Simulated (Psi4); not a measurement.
**A workflow on CsI (SMILES [I][Cs])**

Wanted: a structure relaxation (B97-3c/def2-mTZVP), then the harmonic vibrations, then the energy (CCSD(T)/def2-TZVP) of CsI. 

The calculation is run with Psi4 1.11.

**Measured values to compare with.**

From Huber and Herzberg, Constants of Diatomic Molecules, for the gas: bond length 3.31519 Å.

The runs below are set against these values where they give the same quantity.

## 1. The molecule

CsI: 2 atoms, total charge 0, spin state singlet. As SMILES, `[I][Cs]`. The bond length is the measured one. The run starts from this shape.

Bond lengths: I1–Cs2 3.315 Å.

## 2. A structure relaxation at B97-3c/def2-mTZVP (density fitting, core potential) (run 1)

File job.dat:

```
memory 1600 mb

molecule {
  I      0.000000     0.000000     0.000000
  Cs     0.000000     0.000000     3.315192
  symmetry c1
}

set {
  geom_maxiter 60
}

E, wfn = optimize("b97-3c", return_wfn=True)
```

Run with:

```sh
psi4 -n 1 job.dat job.out
```

job.out:

```text
[...]
  Running in c1 symmetry.
[...]
  Nuclear repulsion =   35.914925108636247
[...]
  Multiplicity = 1
[...]
  Nalpha       = 17
  Nbeta        = 17
[...]
    Number of basis functions: 65
[...]
   @DF-RKS iter   1:  -317.72810884471181   -2.09553e+00   1.72041e-02 DIIS/ADIIS
[...]
   @DF-RKS iter   5:  -318.37576653568487   -1.64846e-12   3.36526e-09 DIIS
[...]
    Orbital Energies [Eh]
    ---------------------
    Doubly Occupied:
       1A     -6.558877     2A     -4.613666     3A     -4.612146
       4A     -4.612146     5A     -1.734837     6A     -1.734309
       7A     -1.734309     8A     -1.732905     9A     -1.732761
      10A     -1.006766    11A     -0.537427    12A     -0.513468
      13A     -0.513468    14A     -0.498743    15A     -0.166395
      16A     -0.157177    17A     -0.157177
[...]
  @DF-RKS Final Energy:  -318.37576653568487
   => Energetics <=
    Nuclear Repulsion Energy =             35.3154112466605454
    One-Electron Energy =                -624.1664736890411405
    Two-Electron Energy =                 296.4828808071378035
    DFT Exchange-Correlation Energy =     -26.0033232542968555
    Empirical Dispersion Energy =          -0.0042616461452838
    VV10 Nonlocal Energy =                  0.0000000000000000
    Total Energy =                       -318.3757665356848747
[...]
 Multipole Moments:
 ------------------------------------------------------------------------------------
     Multipole            Electronic (a.u.)      Nuclear  (a.u.)        Total (a.u.)
 ------------------------------------------------------------------------------------
 L = 1.  Multiply by 2.5417464519 to convert [e a0] to [Debye]
 Dipole X            :         -0.0000000            0.0000000           -0.0000000
 Dipole Y            :         -0.0000000            0.0000000           -0.0000000
 Dipole Z            :         58.0008701          -53.4709400            4.5299301
 Magnitude           :                                                    4.5299301
[...]
  -Total Gradient:
     Atom            X                  Y                   Z
    ------   -----------------  -----------------  -----------------
       1        0.000000000001    -0.000000000000    -0.001306476127
       2       -0.000000000000    -0.000000000000    -0.001297658680
[...]
    Final optimized geometry and variables:
    Molecular point group: c1
    Full point group: C_inf_v
    Geometry (in Angstrom), charge = 0, multiplicity = 1:
    I            0.000000000000     0.000000000000    -1.724671727078
    CS           0.000000000000     0.000000000000     1.646798919806
    Psi4 run time: 0:00:10.02
[...]
```

On the terminal:

```text
Optimizer: Optimization complete!
```

Wall time 11 s (1 thread of Intel Xeon 6975P-C (Granite Rapids), shared host); peak memory 0.31 GiB.

The path in brief:

```csv
step,energy from the first frame kept (eV),largest force (eV/Å)
0,0.0000,0.2415
1,0.0005,0.1085
2,-0.0007,0.0700
3,-0.0008,0.0672
```

After the run. Bond lengths: I1–Cs2 3.371 Å.

## 3. The harmonic vibrations at B97-3c/def2-mTZVP (density fitting, core potential) (run 2)

File job.dat:

```
memory 1600 MB

molecule geom {
  I      0.000000     0.000000    -0.028789
  Cs     0.000000     0.000000     3.342681
  units angstrom
  symmetry c1
}

set t 298.15
set rotational_symmetry_number 1

freq('b97-3c')
print_variables()
```

Run with:

```sh
psi4 -n 1 job.dat job.out
```

job.out:

```text
[...]
    !!!  WARNING: ECP capability is in beta. Please check occupations closely.  !!!
[...]
  Running in c1 symmetry.
[...]
  Nuclear repulsion =   35.315418022628116
[...]
  Multiplicity = 1
[...]
  Nalpha       = 17
  Nbeta        = 17
[...]
    Number of basis functions: 65
[...]
   @DF-RKS iter   1:  -317.72478032298739   -2.12464e+00   1.72256e-02 DIIS/ADIIS
[...]
   @DF-RKS iter  12:  -318.37576730107696   -5.68434e-13   5.37981e-09 DIIS
[...]
  @DF-RKS Final Energy:  -318.37576730107696
   => Energetics <=
    Nuclear Repulsion Energy =             35.3188581656510223
    One-Electron Energy =                -624.1732183364240427
    Two-Electron Energy =                 296.4862030576850884
    DFT Exchange-Correlation Energy =     -26.0033476830279078
    Empirical Dispersion Energy =          -0.0042625049610869
    VV10 Nonlocal Energy =                  0.0000000000000000
    Total Energy =                       -318.3757673010769622
[...]
 Multipole Moments:
 ------------------------------------------------------------------------------------
     Multipole            Electronic (a.u.)      Nuclear  (a.u.)        Total (a.u.)
 ------------------------------------------------------------------------------------
 L = 1.  Multiply by 2.5417464519 to convert [e a0] to [Debye]
 Dipole X            :         -0.0000000            0.0000000           -0.0000000
 Dipole Y            :          0.0000000            0.0000000            0.0000000
 Dipole Z            :         57.9949450          -53.4657216            4.5292234
 Magnitude           :                                                    4.5292234
[...]
  -Total Gradient:
     Atom            X                  Y                   Z
    ------   -----------------  -----------------  -----------------
       1        0.000000000082    -0.000000000023    -0.001289277712
       2       -0.000000000082     0.000000000027    -0.001315700527
[...]
  ==> Harmonic Vibrational Analysis <==
[...]
  Freq [cm^-1]                 107.3638
[...]
  IR activ [km/mol]            19.3897
[...]
  Total E_0, Enthalpy at 0 [K]                                                         -318.37552194 [Eh]
[...]
  Total H, Enthalpy at  298.15 [K]                                                     -318.37149668 [Eh]
[...]
  Total G, Gibbs energy at  298.15 [K]                                                 -318.40284413 [Eh]
[...]
```

Standard output:

```text
Warning: used thermodynamics relations inappropriate for low-frequency modes: ['107.3638']
```

Run time: 18 s. Hardware: 1 thread of Intel Xeon 6975P-C (Granite Rapids), shared host; peak memory 0.31 GiB.

## 4. The energy at CCSD(T)/def2-TZVP (core potential) (run 3)

File run.py:

```python
import psi4

psi4.set_memory(1600000000)
psi4.set_num_threads(1)
psi4.core.set_output_file('csi.out', False)

geom = psi4.geometry("""
0 1
I      0.000000     0.000000    -0.028789
Cs     0.000000     0.000000     3.342681
units angstrom
""")

psi4.set_options({
    'basis': 'def2-TZVP',
    'scf_type': 'pk',
    'num_frozen_docc': 4,
})

result = psi4.energy("ccsd(t)")
print(f'total energy {result:.8f} hartree = {result * 27.211386:.5f} eV')
for k, v in sorted(psi4.core.scalar_variables().items()):
    print(f'{k:45s} {v:18.10f}')
```

Run with:

```sh
python run.py
```

csi.out:

```text
[...]
    !!!  WARNING: ECP capability is in beta. Please check occupations closely.  !!!
[...]
  Running in c2v symmetry.
[...]
  Nuclear repulsion =   35.315418022628116
[...]
  Multiplicity = 1
[...]
  Nalpha       = 17
  Nbeta        = 17
[...]
    Number of basis functions: 79
[...]
   @RHF iter   1:  -316.43888677381756   -3.43458e+00   1.44576e-02 ADIIS/DIIS
[...]
   @RHF iter  11:  -316.61483686340091   -1.02318e-12   1.71537e-09 DIIS
[...]
    Orbital Energies [Eh]
    ---------------------
    Doubly Occupied:
       1A1    -7.616053     2A1    -5.464420     1B1    -5.464188
       1B2    -5.464188     3A1    -2.158553     2B1    -2.158322
       2B2    -2.158322     1A2    -2.158048     4A1    -2.158048
       5A1    -1.324093     6A1    -0.771819     3B2    -0.690276
       3B1    -0.690276     7A1    -0.679492     8A1    -0.286640
       4B2    -0.279111     4B1    -0.279111
[...]
  @RHF Final Energy:  -316.61483686340091
   => Energetics <=
    Nuclear Repulsion Energy =             35.3154180226281156
    One-Electron Energy =                -624.2585890869971763
    Two-Electron Energy =                 272.3283342009681292
    Total Energy =                       -316.6148368634009103
[...]
 Multipole Moments:
 ------------------------------------------------------------------------------------
     Multipole            Electronic (a.u.)      Nuclear  (a.u.)        Total (a.u.)
 ------------------------------------------------------------------------------------
 L = 1.  Multiply by 2.5417464519 to convert [e a0] to [Debye]
 Dipole X            :          0.0000000            0.0000000            0.0000000
 Dipole Y            :          0.0000000            0.0000000            0.0000000
 Dipole Z            :         58.4254771          -53.4709298            4.9545473
 Magnitude           :                                                    4.9545473
[...]
      * MP2 total energy                      = -317.216058586174313
[...]
      * CCSD total energy                     = -317.193445425684729
[...]
      * CCSD(T) total energy                  = -317.204143237592803
```

On the terminal:

```text
total energy -317.20414324 hartree = -8631.56438 eV
(T) CORRECTION ENERGY                              -0.0106978119
CC D1 DIAGNOSTIC                                    0.0189788647
CC D2 DIAGNOSTIC                                    0.1400121062
CC NEW D1 DIAGNOSTIC                                0.0189788647
CC T1 DIAGNOSTIC                                    0.0059924375
CCSD CORRELATION ENERGY                            -0.5786085623
CCSD DOUBLES ENERGY                                -0.5786085623
CCSD ITERATIONS                                    14.0000000000
CCSD OPPOSITE-SPIN CORRELATION ENERGY              -0.3880831495
CCSD SAME-SPIN CORRELATION ENERGY                  -0.1905254128
CCSD SINGLES ENERGY                                 0.0000000000
CCSD TOTAL ENERGY                                -317.1934454257
CCSD(T) CORRELATION ENERGY                         -0.5893063742
CCSD(T) TOTAL ENERGY                             -317.2041432376
CURRENT CORRELATION ENERGY                         -0.5893063742
CURRENT ENERGY                                   -317.2041432376
CURRENT REFERENCE ENERGY                         -316.6148368634
DD SOLVATION ENERGY                                 0.0000000000
HF KINETIC ENERGY                                 119.3600895192
HF POTENTIAL ENERGY                              -435.9749263826
HF TOTAL ENERGY                                  -316.6148368634
HF VIRIAL RATIO                                     3.6526022068
MP2 CORRELATION ENERGY                             -0.6012217228
MP2 DOUBLES ENERGY                                 -0.6012217228
MP2 OPPOSITE-SPIN CORRELATION ENERGY               -0.3864063716
MP2 SAME-SPIN CORRELATION ENERGY                   -0.2148153512
MP2 SINGLES ENERGY                                 -0.0000000000
MP2 TOTAL ENERGY                                 -317.2160585862
NUCLEAR REPULSION ENERGY                           35.3154180226
ONE-ELECTRON ENERGY                              -624.2585890870
PCM POLARIZATION ENERGY                             0.0000000000
PE ENERGY                                           0.0000000000
SCF ITERATION ENERGY                             -316.6148368634
SCF ITERATIONS                                     11.0000000000
SCF TOTAL ENERGY                                 -316.6148368634
TWO-ELECTRON ENERGY                               272.3283342010
```

Wall time 6 s (1 thread of Intel Xeon 6975P-C (Granite Rapids), shared host); peak memory 0.27 GiB.

## 5. What came out

```
                                                                           quantity             value
                                  run 1, B97-3c/def2-mTZVP: total energy at the end     -318.37577 Eh
                                            run 1, B97-3c/def2-mTZVP: dipole moment           11.51 D
                                              run 1, B97-3c/def2-mTZVP: HOMO energy          -4.28 eV
                                              run 1, B97-3c/def2-mTZVP: LUMO energy          -1.61 eV
                                            run 1, B97-3c/def2-mTZVP: HOMO–LUMO gap           2.66 eV
                                              run 1, B97-3c/def2-mTZVP: bond length           3.371 Å
                                      run 2, B97-3c/def2-mTZVP: harmonic wavenumber          107 cm⁻¹
                                        run 2, B97-3c/def2-mTZVP: zero-point energy        0.6 kJ/mol
run 2, B97-3c/def2-mTZVP: ideal-gas entropy at 298.15 K (symmetry number 1 as used)  66.0 cal/(mol K)
                                             run 3, CCSD(T)/def2-TZVP: total energy     -317.20414 Eh
                      run 3, CCSD(T)/def2-TZVP: HOMO energy (Hartree–Fock orbitals)          -7.60 eV
                      run 3, CCSD(T)/def2-TZVP: LUMO energy (Hartree–Fock orbitals)          -0.31 eV
                    run 3, CCSD(T)/def2-TZVP: HOMO–LUMO gap (Hartree–Fock orbitals)           7.28 eV
              run 3, CCSD(T)/def2-TZVP: correlation energy (4 core orbitals frozen)        -589.3 mEh
                                           run 3, CCSD(T)/def2-TZVP: (T) correction        -10.70 mEh
                                            run 3, CCSD(T)/def2-TZVP: T1 diagnostic             0.006
```

What this shows: The optimisation (run 1, B97-3c/def2-mTZVP) took 4 steps and changed the energy by -0.001 eV. At B97-3c/def2-mTZVP: Experiment gives 3.315 Å for the bond length (Huber and Herzberg, Constants of Diatomic Molecules), so the computed value is 0.056 Å (1.7 %) too high. The one mode (run 2, B97-3c/def2-mTZVP) is real, so the shape is a minimum at this level. The triples (run 3, CCSD(T)/def2-TZVP) make up 1.8 % of the correlation energy.
